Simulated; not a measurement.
# SnSe: random displacements

The task, for SnSe: compute energies and forces of randomly disturbed cells.

Method: DFT LDA, scalar-relativistic, plane waves, PAW.

### Step 1. The starting structure

It takes space group P4/nmm (No. 129, tetragonal). Conventional cell: a = 4.285 Å, b = 4.285 Å, c = 10.991 Å, α = 90.00°, β = 90.00°, γ = 90.00°. Sn (site symmetry 4mm) has 5 Se at 2.68 to 3.03 Å in its first shell of neighbours. Around Se (site symmetry 4mm) lie 5 Sn at 2.68 to 3.03 Å.

Coordinates:

```
Sn Se
1.0
     4.28533    0.00000    0.00000
     0.00000    4.28533    0.00000
     0.00000    0.00000   10.99069
Sn Se
2 2
Cartesian
  2.1427 0.0000 4.0911
  0.0000 2.1427 6.8996
  2.1427 0.0000 6.7707
  0.0000 2.1427 4.2200
```

It goes back to an entry of the Materials Project, which need not be the stable form.

The cell is taken as given, not relaxed at this level.

### Step 2. Zero of energy

Reference values: F = -22526.7327 eV; pressure -1.41 GPa; largest force 0.244 eV/Å; gap on the mesh 1.47 eV. It was computed beforehand with the settings of the runs below.

### Step 3. The scan: random displacements

All atoms are moved at random with no net shift, in some cells together with a random strain.

### Step 4. rms move = 0.279 Å

input.yaml

```yaml
crystal:
  lattice:
    - [4.2853274191, 0.0, 0.0]
    - [0.0, 4.2853274191, 0.0]
    - [0.0, 0.0, 10.99069213]
  atoms:
    - { symbol: Sn, position: [0.5237752803, 0.0429878796, 0.3892527036] }
    - { symbol: Sn, position: [-0.0744970811, 0.5126741286, 0.6063673544] }
    - { symbol: Se, position: [0.5113780708, -0.0255288056, 0.6117786289] }
    - { symbol: Se, position: [0.03934373, 0.4698667974, 0.392601313] }
basis:
  ecutwfc: 420
kpoints:
  mp_grid: { grid: [6, 6, 4] }
hamiltonian:
  xc: lda
scf:
  occupations: { method: gaussian, width: 0.05 }
output:
  forces: true
  stress: true
  eigenvalues: true
```

Started as:

```sh
> dft run input.yaml --threads 2 --pin off --max-ram 5120MiB --backend cpu --events-out ev --progress --plain --runs-dir out
```

The program printed, shortened:

```text
Warning: RAYON_NUM_THREADS=2 ignored (pool sized by the plan → 2); use --threads N
[...]
Pseudopotentials: kind: paw
Pseudopotential: Sn, paw, valence charge 14, recommended cutoff 420 eV (normal), Sn.paw
Pseudopotential: Se, paw, valence charge 16, recommended cutoff 420 eV (normal), Se.paw
Functional definition: SPW92
[...]
Crystal: 4 atoms, lattice volume = 201.833 Å³
Basis set: ecut = 420 eV, 3933 PW (Γ)
Bands: 36, of which v1, the nominal top of the filled ones, is band 30 counted from 1 (29 counted from 0)
Symmetry: 1 space group operations
Space group: P1 (ITA 1), of the structure as read, at distance tolerance 5.9e-5 Å
k-points: 76 of 144 (time reversal used)
[...]
SCF iter   1: F=—  HF=-22526.168152 eV  |F-HF|=—  |Δ(HF+E_count)|=         —  Δρ=4.30e-3  dr2=2.84e-2  ethr=1.77e-3  ⟨swp⟩=7.9  Hψ=12883  notcnv=0
[...]
SCF iter   7: F=-22526.158266 eV  HF=-22526.158266 eV  |F-HF|=6.55e-11  |Δ(HF+E_count)|=   1.36e-7  Δρ=5.11e-6  dr2=5.68e-8  ethr=1.67e-10  ⟨swp⟩=7.1  Hψ=13834  notcnv=0
[...]
SCF converged after 7 iterations
Free energy (F): -22526.158266 eV
[...]
E sigma→0 (E₀):  -22526.158266 eV
Fermi energy:    2.775711 eV
[...]
--- Forces (eV/Å), atoms counted from 1 ---
  atom   1  Sn    -0.10057708    -0.19590994    -1.79804521
  atom   2  Sn     0.42004725    -0.13787224     2.81079090
  atom   3  Se    -0.49774947     0.12315520     1.55667541
  atom   4  Se     0.17827858     0.21063306    -2.56941295
[...]
--- Stress (GPa, compression-positive) ---
        0.626265      -0.724250      -0.165490
       -0.724249       0.819194      -0.015932
       -0.165490      -0.015933       8.270055
  P = ⅓ Tr σ = 3.2385 GPa (32.385 kbar)
--- Band table (eV; the first three rows and the last of 76) ---
[...]
```

Wall time 37 s (2 threads of Intel Xeon at 2.50GHz (Skylake/Cascade Lake), shared host); peak memory 0.68 GiB.

### Step 5. rms move = 0.238 Å

input.yaml

```yaml
crystal:
  lattice:
    - [4.2817836457, 0.0296211351, -0.0315829135]
    - [0.0296211351, 4.2610902987, 0.0109471484]
    - [-0.0810015304, 0.02807644, 11.1481447217]
  atoms:
    - { symbol: Sn, position: [0.4511669708, 0.0122041081, 0.3626343913] }
    - { symbol: Sn, position: [0.007415898, 0.5271143664, 0.6179842602] }
    - { symbol: Se, position: [0.4759340622, -0.0001291848, 0.6289472093] }
    - { symbol: Se, position: [0.065483069, 0.4608107103, 0.3904341392] }
basis:
  ecutwfc: 420
kpoints:
  mp_grid: { grid: [6, 6, 4] }
hamiltonian:
  xc: lda
scf:
  occupations: { method: gaussian, width: 0.05 }
output:
  forces: true
  stress: true
  eigenvalues: true
```

Started as:

```sh
> dft run input.yaml --threads 2 --pin off --max-ram 5120MiB --backend cpu --events-out ev --progress --plain --runs-dir out
```

The program printed, shortened:

```text
Warning: RAYON_NUM_THREADS=2 ignored (pool sized by the plan → 2); use --threads N
[...]
[... 4 set-up lines as earlier in the session ...]
[...]
Crystal: 4 atoms, lattice volume = 203.377 Å³
Basis set: ecut = 420 eV, 3959 PW (Γ)
Bands: 36, of which v1, the nominal top of the filled ones, is band 30 counted from 1 (29 counted from 0)
[... 2 set-up lines as earlier in the session ...]
k-points: 76 of 144 (time reversal used)
[...]
SCF iter   1: F=—  HF=-22526.264243 eV  |F-HF|=—  |Δ(HF+E_count)|=         —  Δρ=4.47e-3  dr2=1.03e-1  ethr=1.77e-3  ⟨swp⟩=7.7  Hψ=12095  notcnv=0
[...]
SCF iter   8: F=-22526.239427 eV  HF=-22526.239427 eV  |F-HF|=2.58e-10  |Δ(HF+E_count)|=   1.26e-8  Δρ=1.94e-6  dr2=7.02e-9  ethr=1.67e-10  ⟨swp⟩=10.6  Hψ=12226  notcnv=0
[...]
SCF converged after 8 iterations
Free energy (F): -22526.239427 eV
[...]
E sigma→0 (E₀):  -22526.239427 eV
Fermi energy:    3.128600 eV
[...]
--- Forces (eV/Å), atoms counted from 1 ---
  atom   1  Sn     0.91421545    -0.73967622     0.93066491
  atom   2  Sn    -0.08744479     0.07964352     1.04752890
  atom   3  Se     0.31352106    -0.22844713    -0.89924015
  atom   4  Se    -1.14029535     0.88848409    -1.07869958
[...]
--- Stress (GPa, compression-positive) ---
       -0.182692      -1.475049       0.256413
       -1.475049       0.000820      -0.127911
        0.256413      -0.127911      -0.030288
  P = ⅓ Tr σ = -0.0707 GPa (-0.707 kbar)
--- Band table (eV; the first three rows and the last of 76) ---
[...]
```

Run time: 40 s. Hardware: 2 threads of Intel Xeon at 2.50GHz (Skylake/Cascade Lake), shared host; peak memory 0.69 GiB.

### Step 6. At rms move = 0.045 Å

input.yaml

```yaml
crystal:
  lattice:
    - [4.3944044746, -0.0827130704, -0.0986255684]
    - [-0.0827130704, 4.1642108807, 0.0815061965]
    - [-0.2529475936, 0.2090410894, 10.8402552159]
  atoms:
    - { symbol: Sn, position: [0.502702608, -0.0115851313, 0.3742408526] }
    - { symbol: Sn, position: [-0.0070753115, 0.5034037452, 0.6266290377] }
    - { symbol: Se, position: [0.4968463898, 0.007463823, 0.6180641679] }
    - { symbol: Se, position: [0.0075263136, 0.500717563, 0.3810659418] }
basis:
  ecutwfc: 420
kpoints:
  mp_grid: { grid: [6, 6, 4] }
hamiltonian:
  xc: lda
scf:
  occupations: { method: gaussian, width: 0.05 }
output:
  forces: true
  stress: true
  eigenvalues: true
```

Started as:

```sh
> dft run input.yaml --threads 2 --pin off --max-ram 5120MiB --backend cpu --events-out ev --progress --plain --runs-dir out
```

The program printed, shortened:

```text
[...]
SCF converged after 8 iterations
Free energy (F): -22526.678303 eV
[...]
E sigma→0 (E₀):  -22526.678303 eV
Fermi energy:    2.947496 eV
[...]
--- Forces (eV/Å), atoms counted from 1 ---
  atom   1  Sn    -0.01059598     0.03723113    -0.00713768
  atom   2  Sn     0.00204382    -0.03256985    -0.11879874
  atom   3  Se     0.21296730    -0.11478575     0.12072752
  atom   4  Se    -0.20441654     0.11012232     0.00521461
[...]
--- Stress (GPa, compression-positive) ---
       -1.995130       1.082702       0.511963
        1.082702      -0.918667      -0.352056
        0.511963      -0.352056      -0.025440
  P = ⅓ Tr σ = -0.9797 GPa (-9.797 kbar)
--- Band table (eV; the first three rows and the last of 76) ---
[...]
```

Wall time 42 s (2 threads of Intel Xeon at 2.50GHz (Skylake/Cascade Lake), shared host); peak memory 0.67 GiB.

### Step 7. At rms move = 0.331 Å

input.yaml

```yaml
crystal:
  lattice:
    - [3.9907620841, 0.181131144, 0.1370869537]
    - [0.181131144, 4.5135559216, 0.1668848578]
    - [0.3515905219, 0.4280139915, 11.054635056]
  atoms:
    - { symbol: Sn, position: [0.426034056, -0.0758152034, 0.3708878657] }
    - { symbol: Sn, position: [0.0133597894, 0.5452655015, 0.6151813007] }
    - { symbol: Se, position: [0.5856493856, 0.0238245256, 0.6192882605] }
    - { symbol: Se, position: [-0.025043231, 0.5067251764, 0.3946425731] }
basis:
  ecutwfc: 420
kpoints:
  mp_grid: { grid: [6, 6, 4] }
hamiltonian:
  xc: lda
scf:
  occupations: { method: gaussian, width: 0.05 }
output:
  forces: true
  stress: true
  eigenvalues: true
```

Started as:

```sh
> dft run input.yaml --threads 2 --pin off --max-ram 5120MiB --backend cpu --events-out ev --progress --plain --runs-dir out
```

The program printed, shortened:

```text
Warning: RAYON_NUM_THREADS=2 ignored (pool sized by the plan → 2); use --threads N
[...]
[... 4 set-up lines as earlier in the session ...]
[...]
Crystal: 4 atoms, lattice volume = 198.278 Å³
Basis set: ecut = 420 eV, 3893 PW (Γ)
Bands: 36, of which v1, the nominal top of the filled ones, is band 30 counted from 1 (29 counted from 0)
[... 1 set-up line as earlier in the session ...]
Space group: P1 (ITA 1), of the structure as read, at distance tolerance 5.8e-5 Å
k-points: 76 of 144 (time reversal used)
[...]
SCF iter   1: F=—  HF=-22525.997738 eV  |F-HF|=—  |Δ(HF+E_count)|=         —  Δρ=4.71e-3  dr2=6.73e-2  ethr=1.77e-3  ⟨swp⟩=7.7  Hψ=12386  notcnv=0  defer=1
[...]
SCF iter   7: F=-22525.980721 eV  HF=-22525.980721 eV  |F-HF|=3.87e-9  |Δ(HF+E_count)|=   1.09e-7  Δρ=7.11e-6  dr2=9.29e-8  ethr=1.67e-10  ⟨swp⟩=7.2  Hψ=13188  notcnv=0
[...]
SCF converged after 7 iterations
Free energy (F): -22525.980721 eV
[...]
E sigma→0 (E₀):  -22525.980721 eV
Entropy (-TS):   -0.000000 eV (-0.000 meV/atom)
Fermi energy:    3.089394 eV
[...]
--- Forces (eV/Å), atoms counted from 1 ---
  atom   1  Sn     0.36027598     0.63170149     0.35868899
  atom   2  Sn     0.36286230    -0.42433156     1.92116335
  atom   3  Se    -0.88717117     0.11232850    -0.50168419
  atom   4  Se     0.16404127    -0.31968929    -1.77811618
[...]
--- Stress (GPa, compression-positive) ---
        1.127098      -1.956017      -1.171658
       -1.956017       0.269235      -0.796714
       -1.171658      -0.796712       2.616967
  P = ⅓ Tr σ = 1.3378 GPa (13.378 kbar)
--- Band table (eV; the first three rows and the last of 76) ---
[...]
```

Run time: 39 s. Hardware: 2 threads of Intel Xeon at 2.50GHz (Skylake/Cascade Lake), shared host; peak memory 0.66 GiB.

[end of part 1 of 2]
